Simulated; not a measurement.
# Se: response to strain, part 2 of 2

Se is deformed so: equal xx and yy strain of -2 %. What stress and forces result, by LAPW, PAW and all-electron datasets made for the crystal?

DFT PBE; a database cell (COD). «Crystal datasets» are all-electron PAW datasets made for this crystal. Earlier steps stand in the parts before.

## (5) All-electron PAW on datasets made for the crystal

File input.yaml:

```yaml
crystal:
  lattice:
    - [5.5673798647, 3.2143282635, 1.47633]
    - [-5.5673798647, 3.2143282635, 1.47633]
    - [0.0, -6.4286565271, 1.47633]
  atoms:
    - { symbol: Se, position: [0.28066, 0.16251, 0.91818] }
    - { symbol: Se, position: [0.91818, 0.28066, 0.16251] }
    - { symbol: Se, position: [0.16251, 0.91818, 0.28066] }
    - { symbol: Se, position: [0.71934, 0.83749, 0.08182] }
    - { symbol: Se, position: [0.08182, 0.71934, 0.83749] }
    - { symbol: Se, position: [0.83749, 0.08182, 0.71934] }
kpoints:
  mp_grid: { grid: [6, 6, 6] }
scf:
  occupations: { method: fermi_dirac, width: 0.01 }
hamiltonian:
  xc: pbe
  pseudopotentials: { kind: all_electron, datasets: crystal }
output:
  forces: true
  stress: true
  eigenvalues: true
  efg: { contact_densities: true }
```

Launch:

```sh
dft run input.yaml --threads 2 --pin off --max-ram 6144MiB --backend cpu --events-out ev --progress --plain --runs-dir out
```

Output:

```text
hamiltonian.pseudopotentials.datasets: crystal makes datasets for this crystal and solves the spheres of its atoms anew in each pass: cutoff 200.0 eV, the density's 1000.0 eV; for an error of 0.50 meV an atom under PBE, 3.0 meV for the cell; an energy difference from a run of another recipe may be off by several times the error for the cell, under r2SCAN by more, where some 0.1 meV an atom stays at smaller errors; Se in spheres of 1.159 Å, 6 of its electrons in bands, 10 on its site; only band paths and densities of states list, in semicore columns, the levels of the semicore shells that are solved separately: 3d of Se
Engine: dft
Pseudopotentials: kind: all_electron
Pseudopotential: Se, paw, valence charge 16, recommended cutoff 200 eV (normal), Koelling and Harmon's equation, gaussian nucleus
Functional definition: PBE
  parameter kappa = 0.804
  parameter beta = 0.06672455060314922
  exchange = pbe_x(kappa = kappa, mu = beta*pi^2/3)
  correlation = pbe_c(beta = beta)
Crystal: 6 atoms, lattice volume = 158.517 Å³
Basis set: ecut = 200 eV, 993 PW (Γ), exchange–correlation on 72×72×72 points (8 copies of the dense FFT grid, shifted against one another)
Bands: 24, of which v1, the nominal top of the filled ones, is band 18 counted from 1 (17 counted from 0)
Symmetry: 6 space group operations
Space group: R-3 (ITA 148), of the structure as read, at distance tolerance 5.4e-5 Å
k-points: 40 of 216
Non-local potential: Se, projectors of the file, l = 0: 1, l = 1: 1
PAW form: soft (Blöchl's): semilocal exchange-correlation on the pseudo side does not see the compensation charge
PAW one-centre angular grid: Se, 110 points (default); XC on its mesh's 1847 points in the sphere
Initial density: superposition of atomic densities (neutral atoms: chi_scale 0, normalization atom)
Initial wavefunctions: pseudopotential atomic-orbital guess
Functional: x = pbe(κ = 0.804, μ = 0.2195149727645171), c = pbe(β = 0.06672455060314922)
iter 1 solved again at ethr=2.48e-3 eV; its pass at ethr=1.00e-1 eV (dr2=8.93e-1 eV) is discarded
SCF iter   1: F=—  HF=-396753.676475 eV  |F-HF|=—  |Δ(HF+E_count)|=         —  Δρ=2.94e-2  dr2=9.06e-1  ethr=2.48e-3  ⟨swp⟩=3.3  Hψ=5483  notcnv=0
preconditioner: auto → Resta (q_TF=auto, 2.131 Å⁻¹)  ε∞=4.8  [insulator: Δε(μ)=1.559 eV  Ē_g=9.108 eV  σ=0.010 eV  W_gap=1.00  n_scr=24 (ndim 8)  ℏωp=17.7 eV  f_vac=0.000  D(μ)=0.00/eV (n_scr^D=0)  ε∞_Penn≈4.8]
SCF iter   2: F=—  HF=-396753.544339 eV  |F-HF|=—  |Δ(HF+E_count)|=   1.32e-1  Δρ=1.59e-2  dr2=2.81e-1  ethr=2.48e-3  ⟨swp⟩=2.0  Hψ=1920  notcnv=0
iter 3 solved again at ethr=1.25e-5 eV; its pass at ethr=7.81e-4 eV (dr2=4.49e-3 eV) is discarded
SCF iter   3: F=—  HF=-396753.503887 eV  |F-HF|=—  |Δ(HF+E_count)|=   4.05e-2  Δρ=1.76e-3  dr2=4.55e-3  ethr=1.25e-5  ⟨swp⟩=4.0  Hψ=5388  notcnv=0
SCF iter   4: F=—  HF=-396753.505390 eV  |F-HF|=—  |Δ(HF+E_count)|=   1.50e-3  Δρ=7.94e-4  dr2=1.07e-3  ethr=1.25e-5  ⟨swp⟩=2.0  Hψ=1920  notcnv=0
SCF iter   5: F=—  HF=-396753.505981 eV  |F-HF|=—  |Δ(HF+E_count)|=   5.92e-4  Δρ=3.26e-4  dr2=1.86e-4  ethr=2.98e-6  ⟨swp⟩=2.0  Hψ=1712  notcnv=0
SCF iter   6: F=—  HF=-396753.506080 eV  |F-HF|=—  |Δ(HF+E_count)|=   9.86e-5  Δρ=1.35e-4  dr2=3.26e-5  ethr=5.17e-7  ⟨swp⟩=2.1  Hψ=1767  notcnv=0
SCF iter   7: F=—  HF=-396753.506099 eV  |F-HF|=—  |Δ(HF+E_count)|=   1.92e-5  Δρ=2.62e-5  dr2=1.55e-6  ethr=9.06e-8  ⟨swp⟩=2.5  Hψ=1821  notcnv=0
SCF iter   8: F=-396753.506100 eV  HF=-396753.506100 eV  |F-HF|=2.72e-8  |Δ(HF+E_count)|=   9.21e-7  Δρ=3.66e-6  dr2=2.96e-8  ethr=4.31e-9  ⟨swp⟩=3.0  Hψ=2151  notcnv=0
SCF 1 converged in 8 iterations: F = -396753.506077 eV  dr2 = 2.96e-8
  Residual-converged pass: ⟨swp⟩=4.1  Hψ=2615  notcnv=0  max |occ|·‖R‖ = 6.5e-6 eV (tolerance 6.7e-6 eV)  dr2=2.98e-8  dr2_onsite=1.32e-8  max |Δocc| = 0.0e0
SCF converged after 8 iterations
Free energy (F): -396753.506077 eV
Harris-Foulkes:  -396753.506077 eV  (|F-HF|=2.72e-8)
Internal energy: -396753.506077 eV  (E = F + TS)
E sigma→0 (E₀):  -396753.506077 eV
Past the cutoff: the bands carry plane waves up to 1.75 times it, of which those up to 1.5 times it add -0.000347 eV an atom, each by itself; the spheres take 0.000115 eV an atom off the energy for waves past 1.75 times it
By the cutoff:   a pressure is off by up to 0.005 GPa (1.2 times the spheres' own share and the shells' term, over an atom's volume, and 0.004 GPa: a bound that held against runs at twice the plane waves)
Past the cutoffs: a stress includes 0.0012 GPa for waves and charges beyond them, in addition to the slope of what the spheres take
In the spheres:  the bands' charges fall short by 5.7e-8 e at most (sound up to 1e-3), those of shells solved beside the bands by 4.3e-8 e (sound up to 5e-4)
Fermi energy:    8.256336 eV
--- Per-component energies (eV) ---
  The terms above E_closure are by the made datasets' own strengths, without shells solved beside the bands.
--- Forces (eV/Å), atoms counted from 1 ---
  atom   1  Se     0.28417558     0.76323960     0.67479329
  atom   2  Se    -0.80307267    -0.13551653     0.67479329
  atom   3  Se     0.51889709    -0.62772307     0.67479329
  atom   4  Se    -0.28417558    -0.76323960    -0.67479329
  atom   5  Se     0.80307267     0.13551653    -0.67479329
  atom   6  Se    -0.51889709     0.62772307    -0.67479329
  max |Σ_I F_I| component: 2.22e-16 eV/Å
--- Stress (GPa, compression-positive) ---
        6.573110       0.000000       0.000000
       -0.000000       6.573110       0.000000
        0.000000       0.000000       4.142757
  P = ⅓ Tr σ = 5.7630 GPa (57.630 kbar)
  It holds what live shells' own plane waves past their cutoff add
--- PAW observables at the nuclei: V_zz in 10²¹ V/m², potentials from the cell's mean, atoms counted from 1 ---
  atom   1  Se V_zz =   -56.484236   η = 0.3066   by run symmetry: allowed
            electrostatic potential = -4708.010855 V   contact ρ = 262970.598195 e/Å³
  atom   2  Se V_zz =   -56.484236   η = 0.3066   by run symmetry: allowed
            electrostatic potential = -4708.010855 V   contact ρ = 262970.598194 e/Å³
  atom   3  Se V_zz =   -56.484236   η = 0.3066   by run symmetry: allowed
            electrostatic potential = -4708.010855 V   contact ρ = 262970.598195 e/Å³
  atom   4  Se V_zz =   -56.484236   η = 0.3066   by run symmetry: allowed
            electrostatic potential = -4708.010855 V   contact ρ = 262970.598195 e/Å³
  atom   5  Se V_zz =   -56.484236   η = 0.3066   by run symmetry: allowed
            electrostatic potential = -4708.010855 V   contact ρ = 262970.598194 e/Å³
  atom   6  Se V_zz =   -56.484236   η = 0.3066   by run symmetry: allowed
            electrostatic potential = -4708.010855 V   contact ρ = 262970.598195 e/Å³
--- Band table (eV; the first three rows and the last of 40) ---
  k-point 0: bands = ["-8.5084", "-6.6499", "-6.6499", "-4.2780", "-4.2780", "-2.4918", "1.7249", "2.5243", "3.0445", "3.0445", "4.8306", "4.8306", "5.3016", "6.2002", "6.8276", "6.8276", "6.8845", "6.8845", "9.5657", "9.5657", "10.4619"]
  k-point 1: bands = ["-8.4321", "-6.7085", "-6.6590", "-4.2855", "-4.1797", "-2.5264", "1.8492", "2.4365", "2.7836", "2.9234", "4.4739", "4.8303", "4.9188", "6.5072", "6.6544", "6.7314", "7.1176", "7.2329", "9.2841", "9.5143", "10.0918"]
  k-point 2: bands = ["-8.2589", "-6.8368", "-6.6782", "-4.2978", "-3.9765", "-2.6399", "1.9175", "2.2738", "2.7821", "2.9047", "3.6719", "4.5348", "4.6701", "6.1339", "6.7108", "6.8035", "7.1640", "7.2410", "9.5083", "9.5899", "9.9158"]
  k-point 39: bands = ["-7.9842", "-6.9172", "-6.9172", "-4.3448", "-4.3448", "-1.8779", "2.0815", "2.4946", "2.4946", "3.4117", "3.8986", "3.8986", "4.1563", "6.0504", "6.0504", "6.2984", "6.2984", "7.5560", "9.1917", "9.1917", "9.5443"]
```

Wall time 11 s (2 threads of Arm Neoverse V1, shared host); peak memory 0.67 GiB.

In short: pressure 5.76 GPa; gap on the k mesh 1.42 eV; largest force 1.058 eV/Å; Vzz Se1 -56.5 (η = 0.31) (10²¹ V/m²).

## (6) Side by side

Stress (GPa, compression positive):

```
          method    xx    yy    zz    yz    xz    xy
            LAPW  6.58  6.58  4.15  0.00  0.00  0.00
             PAW  6.59  6.59  4.16  0.00  0.00  0.00
crystal datasets  6.57  6.57  4.14  0.00  0.00  0.00
```

Forces (eV/Å):

```
atom  LAPW x  LAPW y  LAPW z   PAW x   PAW y   PAW z  crystal datasets x  crystal datasets y  crystal datasets z
 Se1   0.284   0.763   0.674   0.286   0.767   0.680               0.284               0.763               0.675
 Se2  -0.803  -0.135   0.674  -0.807  -0.136   0.680              -0.803              -0.136               0.675
 Se3   0.519  -0.628   0.674   0.521  -0.631   0.680               0.519              -0.628               0.675
 Se4  -0.284  -0.763  -0.674  -0.286  -0.767  -0.680              -0.284              -0.763              -0.675
 Se5   0.803   0.135  -0.674   0.807   0.136  -0.680               0.803               0.136              -0.675
 Se6  -0.519   0.628  -0.674  -0.521   0.631  -0.680              -0.519               0.628              -0.675
```

```
          method  pressure (GPa)  gap on the k mesh (eV)  largest force (eV/Å)  Vzz Se1 (10²¹ V/m²)  SCF cycles, all passes
            LAPW            5.77                    1.42                 1.057                    –                       9
             PAW            5.78                    1.41                 1.064               -56.11                       6
crystal datasets            5.76                    1.42                 1.058               -56.48                       8
```

## (7) Summary of results

The summary covers parts 1 to 2.

```
                                 quantity                                           value
                                 pressure  LAPW 5.77, PAW 5.78, crystal datasets 5.76 GPa
largest shear or deviatoric stress (LAPW)                                        1.62 GPa
```

What this shows: The largest part of the stress beyond the pressure is 1.62 GPa in size, in the zz component; the atoms are carried along and not relaxed. No run of the undeformed cell stands beside it, so the pressure holds what the given cell had before the change. PAW: stress within 0.01 GPa of LAPW, forces within 5 meV/Å. Crystal datasets: stress within 0.01 GPa of LAPW, forces within 1 meV/Å.
